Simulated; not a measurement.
# LuTe: response to strain

LuTe is deformed so: z strained by +3 % at fixed volume. What stress and forces result, by LAPW, PAW and all-electron datasets made for the crystal?

Method: DFT PBE, scalar-relativistic.

1 further run of the same task is left out (it didn't finish).

## (1) The structure to begin with

Symmetry: Fm-3m, No. 225, cubic system. The conventional cell has a = 5.961 Å, b = 5.961 Å, c = 5.961 Å, α = 90.00°, β = 90.00°, γ = 90.00°. Lu (site symmetry m-3m) has 6 Te at 2.98 Å as nearest neighbours. Te (site symmetry m-3m) has 6 Lu at 2.98 Å as nearest neighbours.

Coordinates:

```
Lu Te
1.0
     0.00000    2.98050    2.98050
     2.98050    0.00000    2.98050
     2.98050    2.98050    0.00000
Lu Te
1 1
Direct
  0.00000 0.00000 0.00000
  0.50000 0.50000 0.50000
```

Atoms are numbered in the order of the input: Lu1, Te2.

## (2) The deformed structure

Space group Fm-3m before, I4/mmm after.

## (3) All-electron LAPW

input.yaml reads:

```yaml
crystal:
  lattice:
    - [0.0, 2.9367739137, 3.069915]
    - [2.9367739137, 0.0, 3.069915]
    - [2.9367739137, 2.9367739137, 0.0]
  atoms:
    - { symbol: Lu, position: [0.0, 0.0, 0.0] }
    - { symbol: Te, position: [0.5, 0.5, 0.5] }
kpoints:
  mp_grid: { grid: [12, 12, 12] }
scf:
  occupations: { method: fermi_dirac, width: 0.03 }
hamiltonian:
  xc: pbe
  pseudopotentials: { kind: all_electron, lapw: { basis_error: 0.001 } }
output:
  forces: true
  stress: true
  eigenvalues: true
```

Command:

```console
$ dft run input.yaml --threads 1 --pin off --max-ram 2048MiB --backend cpu --events-out ev --progress --plain --runs-dir out
```

The program printed, cut to the lines that bear on the results:

```text
LAPW: plane waves up to 7.917 Å⁻¹, error target 1.0e-3 eV per atom; small_component_spin mean_spin; Te in spheres of 1.422 Å, 24 of its electrons in bands, Dirac shells []; Lu in spheres of 1.515 Å, 35 of its electrons in bands, Dirac shells []
[...]
Pseudopotentials: kind: all_electron
Pseudopotential: Lu, LAPW, valence charge 35, Koelling and Harmon's equation, gaussian nucleus
Pseudopotential: Te, LAPW, valence charge 24, Koelling and Harmon's equation, gaussian nucleus
Functional definition: PBE
[...]
Crystal: 2 atoms, lattice volume = 52.954 Å³
Basis set: ecut = 238.8249542739742 eV, 443 PW (Γ), exchange–correlation at level 2
Bands: 36, of which v1, the nominal top of the filled ones, is band 30 counted from 1 (29 counted from 0)
Symmetry: 16 space group operations
Space group: I4/mmm (ITA 139), of the structure as read, at distance tolerance 3.8e-5 Å
k-points: 163 of 1728
[...]
SCF iter   1: F=—  HF=-581129.521640 eV  |F-HF|=—  |Δ(HF+E_count)|=         —  Δρ=1.44e-2  dr2=2.20e-1  ethr=3.72e-4  ⟨swp⟩=2.9  Hψ=37192  notcnv=0
[...]
the basis was enlarged: its passes take 103.5 KiB over the memory plan, 1 of 1 planned eigensolver slots
[...]
SCF iter  10: F=-581129.450939 eV  HF=-581129.450939 eV  |F-HF|=2.21e-9  |Δ(HF+E_count)|=   2.61e-8  Δρ=5.45e-6  dr2=2.48e-8  ethr=6.28e-10  ⟨swp⟩=2.7  Hψ=17734  notcnv=0
[...]
SCF converged after 10 iterations
Free energy (F): -581129.450939 eV
[...]
E sigma→0 (E₀):  -581129.449432 eV
Entropy (-TS):   -0.003013 eV (-1.506 meV/atom)
Fermi energy:    17.106967 eV
[...]
--- Forces (eV/Å), atoms counted from 1 ---
  atom   1  Lu    -0.00000000     0.00000000     0.00000000
  atom   2  Te     0.00000000     0.00000000     0.00000000
[...]
--- Stress (GPa, compression-positive) ---
        6.059960       0.000000       0.000000
        0.000000       6.059960       0.000000
        0.000000       0.000000      -1.777479
  P = ⅓ Tr σ = 3.4475 GPa (34.475 kbar)
--- Band table (eV; the first three rows and the last of 163) ---
[...]
```

It took 28 s on 1 thread, shared host.

Read from it: pressure 3.45 GPa; no gap.

## (4) Frozen-core PAW

Edit input.yaml of step 3 so:

```diff
@@ -14,3 +14,3 @@
   xc: pbe
-  pseudopotentials: { kind: all_electron, lapw: { basis_error: 0.001 } }
+  pseudopotentials: { kind: paw }
 output:
@@ -19 +19,2 @@
   eigenvalues: true
+  efg: { contact_densities: true }
```

Command:

```console
$ dft run input.yaml --threads 1 --pin off --max-ram 2048MiB --backend cpu --events-out ev --progress --plain --runs-dir out
```

The program printed, cut to the lines that bear on the results:

```text
Te, Lu: output.efg is read without spin–orbit coupling, which moves field gradients at and beside such atoms by some per cent and up to a factor of two; PAW files take it under magnetization.noncollinear and magnetization.spin_orbit
[...]
Pseudopotentials: kind: paw
Pseudopotential: Lu, paw, valence charge 25, recommended cutoff 420 eV (normal)
Pseudopotential: Te, paw, valence charge 16, recommended cutoff 420 eV (normal)
[... 1 set-up line as earlier in the session ...]
[...]
Crystal: 2 atoms, lattice volume = 52.954 Å³
Basis set: ecut = 420 eV, 1015 PW (Γ), exchange–correlation on 60×60×60 points (8 copies of the dense FFT grid, shifted against one another)
Bands: 25, of which v1, the nominal top of the filled ones, is band 21 counted from 1 (20 counted from 0)
[... 2 set-up lines as earlier in the session ...]
k-points: 163 of 1728
[...]
Free energy (F): -21714.411574 eV
[...]
E sigma→0 (E₀):  -21714.410068 eV
Entropy (-TS):   -0.003012 eV (-1.506 meV/atom)
Fermi energy:    15.119148 eV
[...]
--- Forces (eV/Å), atoms counted from 1 ---
  atom   1  Lu    -0.00000000     0.00000000     0.00000000
  atom   2  Te     0.00000000     0.00000000     0.00000000
[...]
--- Stress (GPa, compression-positive) ---
        6.046307       0.000000       0.000000
        0.000000       6.046307       0.000000
        0.000000       0.000000      -1.785254
  P = ⅓ Tr σ = 3.4358 GPa (34.358 kbar)
--- PAW observables at the nuclei: V_zz in 10²¹ V/m², potentials from the cell's mean, atoms counted from 1 ---
  atom   1  Lu V_zz =    +8.403045   η = 0.0000   by run symmetry: allowed
            electrostatic potential = -13869.843002 V   contact ρ = 6964820.454953 e/Å³
  atom   2  Te V_zz =    +5.922536   η = 0.0000   by run symmetry: allowed
            electrostatic potential = -8652.716195 V   contact ρ = 1468693.325738 e/Å³
--- Band table (eV; the first three rows and the last of 163) ---
[... band rows left out ...]
[...]
```

Run time: 6.8 s. Hardware: 1 thread, shared host.

Result: pressure 3.44 GPa; no gap; Vzz Lu1 8.40 (η = 0.00), Te2 5.92 (η = 0.00) (10²¹ V/m²).

## (5) Datasets made for this crystal

Edit input.yaml of step 4 so:

```diff
@@ -14,3 +14,3 @@
   xc: pbe
-  pseudopotentials: { kind: paw }
+  pseudopotentials: { kind: all_electron, datasets: crystal }
 output:
```

Command:

```console
$ dft run input.yaml --threads 1 --pin off --max-ram 2048MiB --backend cpu --events-out ev --progress --plain --runs-dir out
```

The program printed, cut to the lines that bear on the results:

```text
[...]
band count auto-derived: 22 (N_el = 31.0; filled up to band 16; 20 by the electrons, moments and atoms)
Te, Lu: output.efg is read without spin–orbit coupling, which moves field gradients at and beside such atoms by some per cent and up to a factor of two; PAW files take it under magnetization.noncollinear and magnetization.spin_orbit
[...]
[... 1 set-up line as earlier in the session ...]
Pseudopotential: Lu, paw, valence charge 25, recommended cutoff 340 eV (normal), Koelling and Harmon's equation, gaussian nucleus
Pseudopotential: Te, paw, valence charge 16, recommended cutoff 340 eV (normal), Koelling and Harmon's equation, gaussian nucleus
[... 1 set-up line as earlier in the session ...]
[...]
Crystal: 2 atoms, lattice volume = 52.954 Å³
Basis set: ecut = 340 eV, 741 PW (Γ), exchange–correlation on 54×54×50 points (8 copies of the dense FFT grid, shifted against one another)
[...]
--- Stress (GPa, compression-positive) ---
        6.057216       0.000000       0.000000
        0.000000       6.057216       0.000000
        0.000000       0.000000      -1.779027
  P = ⅓ Tr σ = 3.4451 GPa (34.451 kbar)
  It holds what live shells' own plane waves past their cutoff add
--- PAW observables at the nuclei: V_zz in 10²¹ V/m², potentials from the cell's mean, atoms counted from 1 ---
  atom   1  Lu V_zz =    +8.818347   η = 0.0000   by run symmetry: allowed
            electrostatic potential = -13869.833947 V   contact ρ = 6961796.430160 e/Å³
  atom   2  Te V_zz =    +5.896452   η = 0.0000   by run symmetry: allowed
            electrostatic potential = -8652.661489 V   contact ρ = 1468534.411153 e/Å³
--- Band table (eV; the first three rows and the last of 163) ---
  k-point 0: bands = ["-40.4316", "-11.1358", "-11.1283", "-11.1283", "3.1878", "10.7220", "10.7220", "10.7220", "10.7926", "10.8116", "10.8145", "10.8145", "14.8512", "14.9209", "14.9209", "16.5894", "16.9576", "16.9576", "17.2817", "17.6611"]
[...]
```

Wall time 28 s (1 thread, shared host).

Read from it: pressure 3.45 GPa; no gap; Vzz Lu1 8.82 (η = 0.00), Te2 5.90 (η = 0.00) (10²¹ V/m²).

## (6) Side by side

Stress (GPa, compression positive):

```
          method    xx    yy     zz    yz    xz    xy
            LAPW  6.06  6.06  -1.78  0.00  0.00  0.00
             PAW  6.05  6.05  -1.79  0.00  0.00  0.00
crystal datasets  6.06  6.06  -1.78  0.00  0.00  0.00
```

| method | pressure (GPa) | Vzz Lu1 (10²¹ V/m²) | Vzz Te2 (10²¹ V/m²) | SCF cycles, all passes | time |
| --- | --- | --- | --- | --- | --- |
| LAPW | 3.45 | – | – | 10 | 28 s |
| PAW | 3.44 | 8.40 | 5.92 | 8 | 6.8 s |
| crystal datasets | 3.45 | 8.82 | 5.90 | 10 | 28 s |

## (7) Summary of results

| quantity | value |
| --- | --- |
| pressure | LAPW 3.45, PAW 3.44, crystal datasets 3.45 GPa |
| largest shear or deviatoric stress (LAPW) | 5.22 GPa |

What this shows: The largest part of the stress beyond the pressure is 5.22 GPa in size, in the zz component; the atoms are carried along and not relaxed. No run of the undeformed cell stands beside it, so the pressure holds what the given cell had before the change. PAW: stress within 0.01 GPa of LAPW. Crystal datasets: stress within 0.01 GPa of LAPW. Spin-orbit coupling is left out, though the cell holds Lu; in elements this heavy it can shift bands and gaps by tenths of an eV.
